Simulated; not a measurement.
**Si3N2H9 radical + HF + HF: a complex and its separated parts**

The complex below is one end of an elementary step. How strongly is it bound against its free parts?

Method: PBE0-D4/def2-TZVP structures, single points in def2-TZVPP, no counterpoise correction; program: unnamed code, Gaussian basis.

Levels: SPW92, PBE-D4, BLYP-D4, r2SCAN-D4, B97M-V, PBE0-D4, B3LYP-D4, r2SCAN0-D4, BHLYP-D4, CAM-B3LYP-D4, wB97X-V, wB97M-V, B2PLYP, PBE-QIDH, RPA on PBE, Hartree-Fock, MP2, CCSD, CCSD(T).

Correlated methods freeze the cores. Orbitals are unrestricted. B3LYP uses VWN-RPA correlation. B2PLYP carries no dispersion term here.

116 further runs of the same task are left out: 3 that didn't finish, 113 set aside as unsound or not needed.

## 1. The system as given

The complex: 18 atoms, charge 0, spin multiplicity 2.

Atoms are counted from 1 here; the program's logs count them from 0.

Bond lengths: Si1–N2 1.782 Å, Si1–N4 1.707 Å, Si1–H6 1.495 Å, N2–Si3 1.775 Å, N2–H11 1.016 Å, Si3–H12 1.484 Å, Si3–H13 1.478 Å, Si3–H14 1.485 Å, N4–Si5 1.735 Å, N4–H15 1.021 Å, Si5–H16 1.486 Å, Si5–H17 1.484 Å, Si5–H18 1.487 Å, H7–F8 0.950 Å, H9–F10 1.001 Å. Angles: N2–Si1–N4 105.7°, N2–Si1–H6 110.3°, N4–Si1–H6 107.8°, Si1–N2–Si3 116.8°, Si1–N2–H11 112.2°, Si3–N2–H11 112.5°, N2–Si3–H12 106.9°, N2–Si3–H13 108.6°, N2–Si3–H14 110.7°, H12–Si3–H13 110.7°, H12–Si3–H14 109.8°, H13–Si3–H14 110.1°, Si1–N4–Si5 128.6°, Si1–N4–H15 115.2°, Si5–N4–H15 115.5°, N4–Si5–H16 111.7°, N4–Si5–H17 107.2°, N4–Si5–H18 110.5° and more.

Geometry (Å):

```
Si    0.32902   -0.82823    1.26986
N     1.63715    0.07706    0.46728
Si    1.65991    0.04582   -1.30723
N    -1.10571   -0.38180    0.46042
Si   -2.36829   -1.40477   -0.14665
H     0.52294   -2.29800    1.07870
H    -0.27475    2.68380    0.75307
F    -1.19355    2.55278    0.54826
H     1.44003    1.55112    0.83296
F     1.24896    2.51189    1.03746
H     2.54732   -0.12284    0.87191
H     3.04358    0.38167   -1.72634
H     0.70245    1.05372   -1.80986
H     1.29462   -1.30150   -1.81325
H    -1.31081    0.61825    0.45950
H    -3.64319   -1.19823    0.58817
H    -1.91644   -2.80816    0.02346
H    -2.61304   -1.13241   -1.58772
```

Its parts: Si3N2H9 radical holds atoms 1, 2, 3, 4, 5, 6, 11, 12, 13, 14, 15, 16, 17, 18; HF holds atoms 7, 8; HF holds atoms 9, 10. Each part counts its atoms afresh in its own runs.

## 2. Relaxing Si3N2H9 radical alone

relax-a/in.yaml reads:

```yaml
crystal:
  periodic: [false, false, false]
  atoms:
    - {symbol: Si, position_ang: [0.329016, -0.828228, 1.269861]}
    - {symbol: N, position_ang: [1.637151, 0.077060, 0.467282]}
    - {symbol: Si, position_ang: [1.659910, 0.045819, -1.307228]}
    - {symbol: N, position_ang: [-1.105708, -0.381796, 0.460424]}
    - {symbol: Si, position_ang: [-2.368290, -1.404773, -0.146654]}
    - {symbol: H, position_ang: [0.522945, -2.297998, 1.078696]}
    - {symbol: H, position_ang: [2.547318, -0.122836, 0.871910]}
    - {symbol: H, position_ang: [3.043577, 0.381674, -1.726344]}
    - {symbol: H, position_ang: [0.702451, 1.053721, -1.809860]}
    - {symbol: H, position_ang: [1.294616, -1.301499, -1.813247]}
    - {symbol: H, position_ang: [-1.310806, 0.618251, 0.459499]}
    - {symbol: H, position_ang: [-3.643191, -1.198227, 0.588169]}
    - {symbol: H, position_ang: [-1.916442, -2.808155, 0.023459]}
    - {symbol: H, position_ang: [-2.613041, -1.132413, -1.587718]}
basis:
  gaussian: {orbitals: def2-TZVP}
magnetization: {spin_polarized: true, initial_magnetization: 1}
hamiltonian: {xc: pbe0, dispersion: d4}
relax: {f_tol: 0.005, max_steps: 200}
```

Started as:

```console
> dft run in.yaml --threads 4 --pin off --events-out ev --progress --plain --max-ram 66560MiB --backend cuda --devices 0, --max-vram 37GiB
```

Output (excerpt; [...] marks lines left out):

```text
Functional definition: PBE0
  name "PBE0"
  cite "Adamo & Barone, J. Chem. Phys. 110, 6158 (1999) doi:10.1063/1.478522"
  cite "Perdew, Burke & Ernzerhof, Phys. Rev. Lett. 77, 3865 (1996) doi:10.1103/PhysRevLett.77.3865"
  parent pbe
[...]
1510 factors; their error is unknown
[...]
mean field -26748.94847834 eV, -983.0057254905 hartree, gradient 2.6e-5 eV, S^2 0.752224; 0 other end points of the search recorded, 0 dependent functions left out
[...]
reference -26748.94851984 eV, -983.0057270156 hartree; 33, 32 occupied and 194, 195 virtual orbitals, 1510 factors
[...]
Atom 6 at     2.549706    -0.076586     0.882076 Å, force     0.002782     0.000774    -0.000390 eV/Å
Atom 7 at     3.094869     0.416196    -1.700770 Å, force     0.000990    -0.000092     0.000701 eV/Å
Atom 8 at     0.845689     1.283828    -1.651630 Å, force     0.000041    -0.000397     0.000298 eV/Å
Atom 9 at     1.198694    -1.045906    -2.109417 Å, force    -0.000456    -0.000840    -0.000016 eV/Å
Atom 10 at    -1.198180     0.554161     0.131458 Å, force     0.001852    -0.000255     0.000615 eV/Å
Atom 11 at    -3.612978    -1.209756     0.668191 Å, force     0.000190    -0.001487    -0.001224 eV/Å
Atom 12 at    -1.939525    -2.863607     0.096633 Å, force     0.000273     0.000603     0.000236 eV/Å
Atom 13 at    -2.710616    -1.251052    -1.555892 Å, force    -0.000892    -0.000768     0.001882 eV/Å
Dipole moment:     0.101476     0.185192     0.042712 e Å
```

Run time: 38 s. Hardware: 1 × a share of an NVIDIA H100 with 4 threads of AMD EPYC 7R13, shared host.

Along the way: (the energy doesn't fall at every step)

| step | energy from step 1 (eV) | largest force component (eV/Å) |
| --- | --- | --- |
| 1 | 0.0000 | 1.2691 |
| 2 | -0.0642 | 0.7008 |
| 3 | -0.1102 | 0.7932 |
| 4 | -0.1322 | 0.3667 |
| 5 | -0.1459 | 0.1799 |
| 6 | -0.1469 | 0.2031 |
| 7 | -0.1422 | 0.3617 |
| 8 | -0.1501 | 0.0497 |
| 9 | -0.1506 | 0.0130 |
| 10 | -0.1508 | 0.0145 |
| 11 | -0.1510 | 0.0110 |
| 12 | -0.1510 | 0.0085 |
| 13 | -0.1510 | 0.0030 |

Close pairs (by a distance rule), those that changed most:

| bond | before (Å) | after (Å) | change (Å) |
| --- | --- | --- | --- |
| Si1–N2 | 1.782 | 1.726 | -0.056 |
| N2–Si3 | 1.775 | 1.732 | -0.042 |
| Si1–N4 | 1.707 | 1.727 | +0.020 |
| Si3–H9 | 1.478 | 1.489 | +0.011 |
| N4–H11 | 1.021 | 1.012 | -0.009 |
| N2–H7 | 1.016 | 1.009 | -0.007 |
| Si5–H12 | 1.486 | 1.489 | +0.003 |
| N4–Si5 | 1.735 | 1.732 | -0.003 |

## 3. Relaxing HF alone

relax-b/in.yaml reads:

```yaml
crystal:
  periodic: [false, false, false]
  atoms:
    - {symbol: H, position_ang: [-0.274751, 2.683801, 0.753072]}
    - {symbol: F, position_ang: [-1.193546, 2.552784, 0.548261]}
basis:
  gaussian: {orbitals: def2-TZVP}
hamiltonian: {xc: pbe0, dispersion: d4}
relax: {f_tol: 0.005, max_steps: 200}
```

Started as:

```console
> dft run in.yaml --threads 4 --pin off --events-out ev --progress --plain --max-ram 66560MiB --backend cpu
```

Output (excerpt; [...] marks lines left out):

```text
[... 5 set-up lines as earlier in the session ...]
[...]
200 factors; their error is unknown
[...]
mean field -2731.77565661 eV, -100.3909037165 hartree, gradient 6.8e-6 eV, S^2 0.000000; 0 other end points of the search recorded, 0 dependent functions left out
[...]
reference -2731.80170840 eV, -100.3918611022 hartree; 5, 5 occupied and 32, 32 virtual orbitals, 200 factors
Total energy: -2731.80322170 eV, -100.3919167147 hartree
Atom 0 at    -0.289429     2.681708     0.749800 Å, force    -0.000019    -0.000003    -0.000004 eV/Å
Atom 1 at    -1.178868     2.554877     0.551533 Å, force     0.000019     0.000003     0.000004 eV/Å
Dipole moment:     0.387487     0.055254     0.086376 e Å
```

Run time: 0.65 s. Hardware: 4 threads of AMD EPYC 7R13, shared host.

Along the way:

| step | energy from step 1 (eV) | largest force component (eV/Å) |
| --- | --- | --- |
| 1 | 0.0000 | 1.5983 |
| 2 | -0.0247 | 0.3834 |
| 3 | -0.0260 | 0.0322 |
| 4 | -0.0260 | 0.0311 |
| 5 | -0.0260 | 0.0000 |

The bond:

| bond | before (Å) | after (Å) | change (Å) |
| --- | --- | --- | --- |
| H1–F2 | 0.950 | 0.920 | -0.030 |

## 4. Relaxing HF alone

relax-c/in.yaml reads:

```yaml
crystal:
  periodic: [false, false, false]
  atoms:
    - {symbol: H, position_ang: [1.440029, 1.551123, 0.832960]}
    - {symbol: F, position_ang: [1.248960, 2.511894, 1.037458]}
basis:
  gaussian: {orbitals: def2-TZVP}
hamiltonian: {xc: pbe0, dispersion: d4}
relax: {f_tol: 0.005, max_steps: 200}
```

Started as:

```console
> dft run in.yaml --threads 4 --pin off --events-out ev --progress --plain --max-ram 66560MiB --backend cpu
```

Output (excerpt; [...] marks lines left out):

```text
[... 5 set-up lines as earlier in the session ...]
[...]
200 factors; their error is unknown
[...]
mean field -2731.63812109 eV, -100.3858493794 hartree, gradient 6.7e-6 eV, S^2 0.000000; 0 other end points of the search recorded, 0 dependent functions left out
[...]
reference -2731.80170839 eV, -100.3918611018 hartree; 5, 5 occupied and 32, 32 virtual orbitals, 200 factors
Total energy: -2731.80322169 eV, -100.3919167145 hartree
Atom 0 at     1.432331     1.589832     0.841199 Å, force    -0.000164     0.000825     0.000176 eV/Å
Atom 1 at     1.256658     2.473185     1.029219 Å, force     0.000164    -0.000825    -0.000176 eV/Å
Dipole moment:     0.076532    -0.384834    -0.081911 e Å
```

Run time: 0.65 s. Hardware: 4 threads of AMD EPYC 7R13, shared host.

Relaxation path:

| step | energy from step 1 (eV) | largest force component (eV/Å) |
| --- | --- | --- |
| 1 | 0.0000 | 3.5400 |
| 2 | -0.1519 | 1.0862 |
| 3 | -0.1629 | 0.2787 |
| 4 | -0.1635 | 0.0853 |
| 5 | -0.1636 | 0.0008 |

The bond:

| bond | before (Å) | after (Å) | change (Å) |
| --- | --- | --- | --- |
| H1–F2 | 1.001 | 0.920 | -0.081 |

## 5. SPW92/def2-TZVPP

parta/in.yaml reads:

```yaml
crystal:
  periodic: [false, false, false]
  atoms:
    - {symbol: Si, position_ang: [0.327348, -0.795144, 1.289221]}
    - {symbol: N, position_ang: [1.690350, -0.248310, 0.382668]}
    - {symbol: Si, position_ang: [1.693043, 0.106795, -1.313034]}
    - {symbol: N, position_ang: [-1.069399, -0.427248, 0.342809]}
    - {symbol: Si, position_ang: [-2.376556, -1.463965, -0.121554]}
    - {symbol: H, position_ang: [0.287061, -2.278806, 1.487491]}
    - {symbol: H, position_ang: [2.549706, -0.076586, 0.882076]}
    - {symbol: H, position_ang: [3.094869, 0.416196, -1.700770]}
    - {symbol: H, position_ang: [0.845689, 1.283828, -1.651630]}
    - {symbol: H, position_ang: [1.198694, -1.045906, -2.109417]}
    - {symbol: H, position_ang: [-1.198180, 0.554161, 0.131458]}
    - {symbol: H, position_ang: [-3.612978, -1.209756, 0.668191]}
    - {symbol: H, position_ang: [-1.939525, -2.863607, 0.096633]}
    - {symbol: H, position_ang: [-2.710616, -1.251052, -1.555892]}
basis:
  gaussian: {orbitals: def2-TZVPP}
magnetization: {spin_polarized: true, initial_magnetization: 1}
hamiltonian: {xc: lda}
```

partb/in.yaml reads:

```yaml
crystal:
  periodic: [false, false, false]
  atoms:
    - {symbol: H, position_ang: [-0.289429, 2.681708, 0.749800]}
    - {symbol: F, position_ang: [-1.178868, 2.554877, 0.551533]}
basis:
  gaussian: {orbitals: def2-TZVPP}
hamiltonian: {xc: lda}
```

partc/in.yaml reads:

```yaml
crystal:
  periodic: [false, false, false]
  atoms:
    - {symbol: H, position_ang: [1.432331, 1.589832, 0.841199]}
    - {symbol: F, position_ang: [1.256658, 2.473185, 1.029219]}
basis:
  gaussian: {orbitals: def2-TZVPP}
hamiltonian: {xc: lda}
```

Started as:

```console
> dft run in.yaml --threads 4 --pin off --events-out ev --progress --plain --max-ram 66560MiB --backend cuda --devices 0, --max-vram 37GiB   # in parta
> dft run in.yaml --threads 4 --pin off --events-out ev --progress --plain --max-ram 66560MiB --backend cpu   # in partb
> dft run in.yaml --threads 4 --pin off --events-out ev --progress --plain --max-ram 66560MiB --backend cpu   # in partc
```

Log of parta (excerpt; [...] marks lines left out):

```text
Functional definition: SPW92
  name "SPW92"
  cite "Dirac, Proc. Camb. Phil. Soc. 26, 376 (1930) doi:10.1017/S0305004100016108"
  cite "Slater, Phys. Rev. 81, 385 (1951) doi:10.1103/PhysRev.81.385"
  cite "Perdew & Wang, Phys. Rev. B 45, 13244 (1992) doi:10.1103/PhysRevB.45.13244"
[...]
1705 factors; their error is unknown
[...]
mean field -26641.92989350 eV, -979.0728650375 hartree, gradient 2.4e-5 eV, S^2 0.751077; 0 other end points of the search recorded, 0 dependent functions left out
reference -26641.92994288 eV, -979.0728668522 hartree; 33, 32 occupied and 281, 282 virtual orbitals, 1705 factors
Total energy: -26641.92994288 eV, -979.0728668522 hartree
```

partb printed (excerpt; [...] marks lines left out):

```text
[... 5 set-up lines as earlier in the session ...]
[...]
215 factors; their error is unknown
[...]
mean field -2716.76651718 eV, -99.8393280159 hartree, gradient 3.5e-5 eV, S^2 0.000000; 0 other end points of the search recorded, 0 dependent functions left out
reference -2716.76652826 eV, -99.8393284232 hartree; 5, 5 occupied and 40, 40 virtual orbitals, 215 factors
Total energy: -2716.76652826 eV, -99.8393284232 hartree
```

Output in partc (excerpt; [...] marks lines left out):

```text
[... 5 set-up lines as earlier in the session ...]
[...]
215 factors; their error is unknown
[...]
mean field -2716.76652717 eV, -99.8393283829 hartree, gradient 3.5e-5 eV, S^2 0.000000; 0 other end points of the search recorded, 0 dependent functions left out
reference -2716.76653825 eV, -99.8393287902 hartree; 5, 5 occupied and 40, 40 virtual orbitals, 215 factors
Total energy: -2716.76653825 eV, -99.8393287902 hartree
```

Wall times: 12 s (parta, 1 × a share of an NVIDIA H100 with 4 threads of AMD EPYC 7R13, shared host), 0.1 s (partb, 4 threads of AMD EPYC 7R13, shared host), 0.15 s (partc, 4 threads of AMD EPYC 7R13, shared host).

## 6. PBE-D4/def2-TZVPP

Each input of step 5 (parta, partb, partc) changes in the same lines:

```diff
-hamiltonian: {xc: lda}
+hamiltonian: {xc: pbe, dispersion: d4}
```

Started as:

```console
> dft run in.yaml --threads 4 --pin off --events-out ev --progress --plain --max-ram 66560MiB --backend cuda --devices 0, --max-vram 37GiB   # in parta
> dft run in.yaml --threads 4 --pin off --events-out ev --progress --plain --max-ram 66560MiB --backend cpu   # in partb
> dft run in.yaml --threads 4 --pin off --events-out ev --progress --plain --max-ram 66560MiB --backend cpu   # in partc
```

parta printed (excerpt; [...] marks lines left out):

```text
Functional definition: PBE
  name "PBE"
[... 2 set-up lines as earlier in the session ...]
[...]
1705 factors; their error is unknown
[...]
mean field -26746.42118169 eV, -982.9128490518 hartree, gradient 5.4e-5 eV, S^2 0.751890; 0 other end points of the search recorded, 0 dependent functions left out
reference -26746.42123512 eV, -982.9128510150 hartree; 33, 32 occupied and 281, 282 virtual orbitals, 1705 factors
Total energy: -26746.81922198 eV, -982.9274767625 hartree
```

Output in partb (excerpt; [...] marks lines left out):

```text
[... 4 set-up lines as earlier in the session ...]
[...]
215 factors; their error is unknown
[...]
mean field -2731.84359193 eV, -100.3934002933 hartree, gradient 4.8e-5 eV, S^2 0.000000; 0 other end points of the search recorded, 0 dependent functions left out
reference -2731.84360404 eV, -100.3934007382 hartree; 5, 5 occupied and 40, 40 virtual orbitals, 215 factors
Total energy: -2731.84549792 eV, -100.3934703374 hartree
```

partc printed (excerpt; [...] marks lines left out):

```text
[... 4 set-up lines as earlier in the session ...]
[...]
215 factors; their error is unknown
[...]
mean field -2731.84360048 eV, -100.3934006076 hartree, gradient 4.7e-5 eV, S^2 0.000000; 0 other end points of the search recorded, 0 dependent functions left out
reference -2731.84361259 eV, -100.3934010525 hartree; 5, 5 occupied and 40, 40 virtual orbitals, 215 factors
Total energy: -2731.84550648 eV, -100.3934706518 hartree
```

Times: 12 s (parta, 1 × a share of an NVIDIA H100 with 4 threads of AMD EPYC 7R13, shared host), 0.15 s (partb, 4 threads of AMD EPYC 7R13, shared host), 0.15 s (partc, 4 threads of AMD EPYC 7R13, shared host).

## 7. BLYP-D4/def2-TZVPP

The same edit goes into each in.yaml of step 6 (parta, partb, partc):

```diff
-hamiltonian: {xc: pbe, dispersion: d4}
+hamiltonian: {xc: {name: BLYP}, dispersion: d4}
```

Started as:

```console
> dft run in.yaml --threads 4 --pin off --events-out ev --progress --plain --max-ram 66560MiB --backend cuda --devices 0, --max-vram 37GiB   # in parta
> dft run in.yaml --threads 4 --pin off --events-out ev --progress --plain --max-ram 66560MiB --backend cpu   # in partb
> dft run in.yaml --threads 4 --pin off --events-out ev --progress --plain --max-ram 66560MiB --backend cpu   # in partc
```

parta printed (excerpt; [...] marks lines left out):

```text
Functional definition: BLYP
  name "BLYP"
  cite "Becke, Phys. Rev. A 38, 3098 (1988) doi:10.1103/PhysRevA.38.3098"
  cite "Lee, Yang & Parr, Phys. Rev. B 37, 785 (1988) doi:10.1103/PhysRevB.37.785"
[...]
1705 factors; their error is unknown
[...]
mean field -26761.19248574 eV, -983.4556844631 hartree, gradient 3.1e-5 eV, S^2 0.751592; 0 other end points of the search recorded, 0 dependent functions left out
reference -26761.19292138 eV, -983.4557004725 hartree; 33, 32 occupied and 281, 282 virtual orbitals, 1705 factors
Total energy: -26762.04948813 eV, -983.4871787201 hartree
```

Output in partb (excerpt; [...] marks lines left out):

```text
[... 4 set-up lines as earlier in the session ...]
[...]
215 factors; their error is unknown
[...]
mean field -2734.23794079 eV, -100.4813909911 hartree, gradient 3.9e-5 eV, S^2 0.000000; 0 other end points of the search recorded, 0 dependent functions left out
reference -2734.23806440 eV, -100.4813955335 hartree; 5, 5 occupied and 40, 40 virtual orbitals, 215 factors
Total energy: -2734.24264640 eV, -100.4815639190 hartree
```

Output in partc (excerpt; [...] marks lines left out):

```text
[... 4 set-up lines as earlier in the session ...]
[...]
215 factors; their error is unknown
[...]
mean field -2734.23795154 eV, -100.4813913860 hartree, gradient 3.9e-5 eV, S^2 0.000000; 0 other end points of the search recorded, 0 dependent functions left out
reference -2734.23807515 eV, -100.4813959285 hartree; 5, 5 occupied and 40, 40 virtual orbitals, 215 factors
Total energy: -2734.24265716 eV, -100.4815643145 hartree
```

Times: 15 s (parta, 1 × a share of an NVIDIA H100 with 4 threads of AMD EPYC 7R13, shared host), 0.15 s (partb, 4 threads of AMD EPYC 7R13, shared host), 0.15 s (partc, 4 threads of AMD EPYC 7R13, shared host).

(Part 1 of 4 ends here.)
